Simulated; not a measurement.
# ZnS: stress in a strained cell, part 2 of 2

ZnS is deformed so: equal xx and yy strain of -2 %. What stress and forces result, by LAPW, PAW and all-electron datasets made for the crystal?

DFT PBEsol; a database cell (COD). «Crystal datasets» are all-electron PAW datasets made for this crystal. The steps go on from the part before.

## (5) All-electron PAW on datasets made for the crystal

input.yaml

```yaml
crystal:
  lattice:
    - [3.734778806, 0.0, 0.0]
    - [-1.867389403, 3.2344133234, 0.0]
    - [0.0, 0.0, 6.234]
  atoms:
    - { symbol: Zn, position: [0.3333333333, 0.6666666667, 0.0] }
    - { symbol: Zn, position: [0.6666666667, 0.3333333333, 0.5] }
    - { symbol: S, position: [0.3333333333, 0.6666666667, 0.385] }
    - { symbol: S, position: [0.6666666667, 0.3333333333, 0.885] }
kpoints:
  mp_grid: { grid: [8, 8, 5] }
scf:
  occupations: { method: fermi_dirac, width: 0.03 }
hamiltonian:
  xc: pbesol
  pseudopotentials: { kind: all_electron, datasets: crystal }
output:
  forces: true
  stress: true
  eigenvalues: true
  efg: { contact_densities: true }
```

Run with:

```console
$ dft run input.yaml --threads 1 --pin off --max-ram 6144MiB --backend cpu --events-out ev --progress --plain --runs-dir out
```

Log:

```text
hamiltonian.pseudopotentials.datasets: crystal makes datasets for this crystal and solves the spheres of its atoms anew in each pass: cutoff 300.0 eV, the density's 1200.0 eV; for an error of 0.50 meV an atom under PBE, 2.0 meV for the cell; an energy difference from a run of another recipe may be off by several times the error for the cell, under r2SCAN by more, where some 0.1 meV an atom stays at smaller errors; S in spheres of 1.027 Å, 6 of its electrons in bands; Zn in spheres of 1.238 Å, 12 of its electrons in bands, 8 on its site; only band paths and densities of states list, in semicore columns, the levels of the semicore shells that are solved separately: 3s of Zn, 3p of Zn
Engine: dft
Pseudopotentials: kind: all_electron
Pseudopotential: Zn, paw, valence charge 20, recommended cutoff 300 eV (normal), Koelling and Harmon's equation, gaussian nucleus
Pseudopotential: S, paw, valence charge 6, recommended cutoff 300 eV (normal), Koelling and Harmon's equation, gaussian nucleus
Functional definition: PBEsol
  exchange = pbesol_x
  correlation = pbesol_c
Crystal: 4 atoms, lattice volume = 75.306 Å³
Basis set: ecut = 300 eV, 881 PW (Γ), exchange–correlation on 48×48×72 points (8 copies of the dense FFT grid, shifted against one another)
Bands: 22, of which v1, the nominal top of the filled ones, is band 18 counted from 1 (17 counted from 0)
Symmetry: 12 space group operations
Space group: P63mc (ITA 186), of the structure as read, at distance tolerance 4.2e-5 Å
k-points: 30 of 320 (time reversal used)
Non-local potential: Zn, projectors of the file, l = 0: 1, l = 1: 1, l = 2: 2
Non-local potential: S, projectors of the file, l = 0: 1, l = 1: 1, l = 2: 2
PAW form: soft (Blöchl's): semilocal exchange-correlation on the pseudo side does not see the compensation charge
PAW one-centre angular grid: Zn, 590 points (default); XC on its mesh's 1889 points in the sphere
PAW one-centre angular grid: S, 110 points (default); XC on its mesh's 1891 points in the sphere
Initial density: superposition of atomic densities (neutral atoms: chi_scale 0, normalization atom)
Initial wavefunctions: pseudopotential atomic-orbital guess
Functional: x = pbesol(κ = 0.804, μ = 0.12345679012345678), c = pbesol(β = 0.046)
iter 1 solved again at ethr=6.75e-3 eV; its pass at ethr=1.00e-1 eV (dr2=2.43e0 eV) is discarded
SCF iter   1: F=—  HF=-119364.734578 eV  |F-HF|=—  |Δ(HF+E_count)|=         —  Δρ=4.44e-2  dr2=2.30e0  ethr=6.75e-3  ⟨swp⟩=2.6  Hψ=3370  notcnv=0
preconditioner: auto → Resta (q_TF=auto, 2.413 Å⁻¹)  ε∞=7.4  [insulator: Δε(μ)=2.402 eV  Ē_g=10.159 eV  σ=0.030 eV  W_gap=1.00  n_scr=22 (ndim 8)  ℏωp=25.7 eV  f_vac=0.004  D(μ)=0.00/eV (n_scr^D=0)  ε∞_Penn≈7.4]
SCF iter   2: F=—  HF=-119364.208947 eV  |F-HF|=—  |Δ(HF+E_count)|=   5.26e-1  Δρ=2.11e-2  dr2=3.98e-1  ethr=6.38e-3  ⟨swp⟩=3.0  Hψ=1533  notcnv=0
SCF iter   3: F=—  HF=-119364.154590 eV  |F-HF|=—  |Δ(HF+E_count)|=   5.44e-2  Δρ=1.35e-2  dr2=1.33e-1  ethr=1.10e-3  ⟨swp⟩=3.4  Hψ=1888  notcnv=0  defer=3
iter 4 solved again at ethr=2.61e-5 eV; its pass at ethr=3.68e-4 eV (dr2=9.39e-3 eV) is discarded
SCF iter   4: F=—  HF=-119364.074213 eV  |F-HF|=—  |Δ(HF+E_count)|=   8.04e-2  Δρ=4.37e-3  dr2=9.38e-3  ethr=2.61e-5  ⟨swp⟩=2.1  Hψ=3384  notcnv=0  defer=2
SCF iter   5: F=—  HF=-119364.074226 eV  |F-HF|=—  |Δ(HF+E_count)|=   1.28e-5  Δρ=1.50e-3  dr2=1.55e-3  ethr=2.60e-5  ⟨swp⟩=2.2  Hψ=1323  notcnv=0  defer=2
SCF iter   6: F=—  HF=-119364.077364 eV  |F-HF|=—  |Δ(HF+E_count)|=   3.14e-3  Δρ=3.51e-4  dr2=1.25e-4  ethr=4.30e-6  ⟨swp⟩=3.1  Hψ=1528  notcnv=0  defer=4
SCF iter   7: F=—  HF=-119364.077417 eV  |F-HF|=—  |Δ(HF+E_count)|=   5.35e-5  Δρ=1.38e-4  dr2=2.13e-5  ethr=3.47e-7  ⟨swp⟩=3.0  Hψ=1508  notcnv=0  defer=1
SCF iter   8: F=—  HF=-119364.077442 eV  |F-HF|=—  |Δ(HF+E_count)|=   2.50e-5  Δρ=3.60e-5  dr2=1.60e-6  ethr=5.91e-8  ⟨swp⟩=3.0  Hψ=1438  notcnv=0  defer=1
SCF iter   9: F=—  HF=-119364.077445 eV  |F-HF|=—  |Δ(HF+E_count)|=   2.68e-6  Δρ=1.96e-5  dr2=2.56e-7  ethr=4.45e-9  ⟨swp⟩=3.0  Hψ=1708  notcnv=0  defer=1
SCF iter  10: F=-119364.077445 eV  HF=-119364.077445 eV  |F-HF|=4.42e-9  |Δ(HF+E_count)|=   5.28e-8  Δρ=2.42e-6  dr2=5.28e-9  ethr=7.11e-10  ⟨swp⟩=3.0  Hψ=1671  notcnv=0  defer=1
SCF 1 converged in 10 iterations: F = -119364.077442 eV  dr2 = 5.28e-9
  Residual-converged pass: ⟨swp⟩=3.3  Hψ=1662  notcnv=0  max |occ|·‖R‖ = 6.7e-6 eV (tolerance 6.7e-6 eV)  dr2=5.32e-9  dr2_onsite=4.23e-9  max |Δocc| = 1.7e-21
SCF converged after 10 iterations
Free energy (F): -119364.077442 eV
Harris-Foulkes:  -119364.077442 eV  (|F-HF|=4.42e-9)
Internal energy: -119364.077442 eV  (E = F + TS)
E sigma→0 (E₀):  -119364.077442 eV
Past the cutoff: the bands carry plane waves up to 1.75 times it, of which those up to 1.5 times it add -0.000250 eV an atom, each by itself; the spheres take 0.000309 eV an atom off the energy for waves past 1.75 times it
By the cutoff:   a pressure is off by up to 0.008 GPa (1.2 times the spheres' own share and the shells' term, over an atom's volume, and 0.004 GPa: a bound that held against runs at twice the plane waves)
Past the cutoffs: a stress includes 0.0026 GPa for waves and charges beyond them, in addition to the slope of what the spheres take
In the spheres:  the bands' charges fall short by 6.1e-6 e at most (sound up to 1e-3), those of shells solved beside the bands by 2.2e-8 e (sound up to 5e-4)
Fermi energy:    9.065849 eV
--- Per-component energies (eV) ---
  The terms above E_closure are by the made datasets' own strengths, without shells solved beside the bands.
--- Forces (eV/Å), atoms counted from 1 ---
  atom   1  Zn     0.00000000    -0.00000000     0.46939028
  atom   2  Zn    -0.00000000     0.00000000     0.46939028
  atom   3  S     -0.00000000    -0.00000000    -0.46939513
  atom   4  S      0.00000000     0.00000000    -0.46939513
  max |Σ_I F_I| component: 9.70e-6 eV/Å
--- Stress (GPa, compression-positive) ---
        3.943835      -0.000000       0.000000
       -0.000000       3.943835       0.000000
        0.000000      -0.000000      -1.366934
  P = ⅓ Tr σ = 2.1736 GPa (21.736 kbar)
  It holds what live shells' own plane waves past their cutoff add
--- PAW observables at the nuclei: V_zz in 10²¹ V/m², potentials from the cell's mean, atoms counted from 1 ---
  atom   1  Zn V_zz =    +2.704144   η = 0.0000   by run symmetry: allowed
            electrostatic potential = -3940.338620 V   contact ρ = 166338.760542 e/Å³
  atom   2  Zn V_zz =    +2.704144   η = 0.0000   by run symmetry: allowed
            electrostatic potential = -3940.338620 V   contact ρ = 166338.760542 e/Å³
  atom   3  S  V_zz =    -0.104652   η = 0.0000   by run symmetry: allowed
            electrostatic potential = -1631.945565 V   contact ρ = 19715.484455 e/Å³
  atom   4  S  V_zz =    -0.104652   η = 0.0000   by run symmetry: allowed
            electrostatic potential = -1631.945565 V   contact ρ = 19715.484455 e/Å³
--- Band table (eV; the first three rows and the last of 30) ---
  k-point 0: bands = ["-5.6024", "-4.6381", "1.3086", "1.3086", "1.3721", "1.3721", "1.4074", "1.8501", "1.8501", "1.9348", "1.9348", "2.0390", "2.4624", "7.0679", "7.0679", "7.8459", "7.9226", "7.9226", "10.1839", "11.0074"]
  k-point 1: bands = ["-5.5237", "-4.7472", "1.3124", "1.3124", "1.3638", "1.3638", "1.4013", "1.7017", "1.8599", "1.8599", "1.9285", "1.9285", "3.1371", "7.0329", "7.1433", "7.1433", "7.8339", "7.8339", "10.8753", "11.1077"]
  k-point 2: bands = ["-5.3067", "-5.0122", "1.3248", "1.3248", "1.3443", "1.3443", "1.4037", "1.4745", "1.8840", "1.8840", "1.9102", "1.9102", "4.2852", "5.6468", "7.3462", "7.3462", "7.6094", "7.6094", "11.3709", "11.5214"]
  k-point 29: bands = ["-4.3158", "-4.2699", "1.4487", "1.5117", "1.5285", "1.5851", "1.7132", "1.7205", "1.8566", "1.8586", "2.1917", "2.2497", "2.8446", "2.9866", "4.4909", "4.9770", "6.2568", "6.5048", "12.1564", "12.4981"]
```

Run time: 16 s. Hardware: 1 thread of Intel Xeon Platinum 8488C (Sapphire Rapids), shared host; peak memory 0.66 GiB.

This run gives: pressure 2.17 GPa; gap on the k mesh 2.26 eV; largest force 0.469 eV/Å; Vzz Zn1 2.70 (η = 0.00), S3 -0.10 (η = 0.00) (10²¹ V/m²).

## (6) Stress and forces compared

Stress (GPa, compression positive):

| method | xx | yy | zz | yz | xz | xy |
| --- | --- | --- | --- | --- | --- | --- |
| LAPW | 3.95 | 3.95 | -1.36 | 0.00 | 0.00 | 0.00 |
| PAW | 3.95 | 3.95 | -1.37 | 0.00 | 0.00 | 0.00 |
| crystal datasets | 3.94 | 3.94 | -1.37 | 0.00 | 0.00 | 0.00 |

Forces (eV/Å):

| atom | LAPW x | LAPW y | LAPW z | PAW x | PAW y | PAW z | crystal datasets x | crystal datasets y | crystal datasets z |
| --- | --- | --- | --- | --- | --- | --- | --- | --- | --- |
| Zn1 | 0.000 | 0.000 | 0.469 | 0.000 | 0.000 | 0.470 | 0.000 | 0.000 | 0.469 |
| Zn2 | 0.000 | 0.000 | 0.469 | 0.000 | 0.000 | 0.470 | 0.000 | 0.000 | 0.469 |
| S3 | 0.000 | 0.000 | -0.469 | 0.000 | 0.000 | -0.470 | 0.000 | 0.000 | -0.469 |
| S4 | 0.000 | 0.000 | -0.469 | 0.000 | 0.000 | -0.470 | 0.000 | 0.000 | -0.469 |

| method | pressure (GPa) | gap on the k mesh (eV) | largest force (eV/Å) | Vzz Zn1 (10²¹ V/m²) | Vzz S3 (10²¹ V/m²) | SCF cycles, all passes |
| --- | --- | --- | --- | --- | --- | --- |
| LAPW | 2.18 | 2.26 | 0.469 | – | – | 9 |
| PAW | 2.17 | 2.26 | 0.470 | 2.71 | -0.12 | 7 |
| crystal datasets | 2.17 | 2.26 | 0.469 | 2.70 | -0.10 | 10 |

## (7) Results

What follows sums up all 2 parts.

```
                                 quantity                                           value
                                 pressure  LAPW 2.18, PAW 2.17, crystal datasets 2.17 GPa
largest shear or deviatoric stress (LAPW)                                        3.54 GPa
```

**Reading.** The largest part of the stress beyond the pressure is 3.54 GPa in size, in the zz component; the atoms are carried along and not relaxed. No run of the undeformed cell stands beside it, so the pressure holds what the given cell had before the change. PAW: stress within 0.01 GPa of LAPW, forces within 1 meV/Å. Crystal datasets: stress within 0.01 GPa of LAPW, forces within 1 meV/Å.
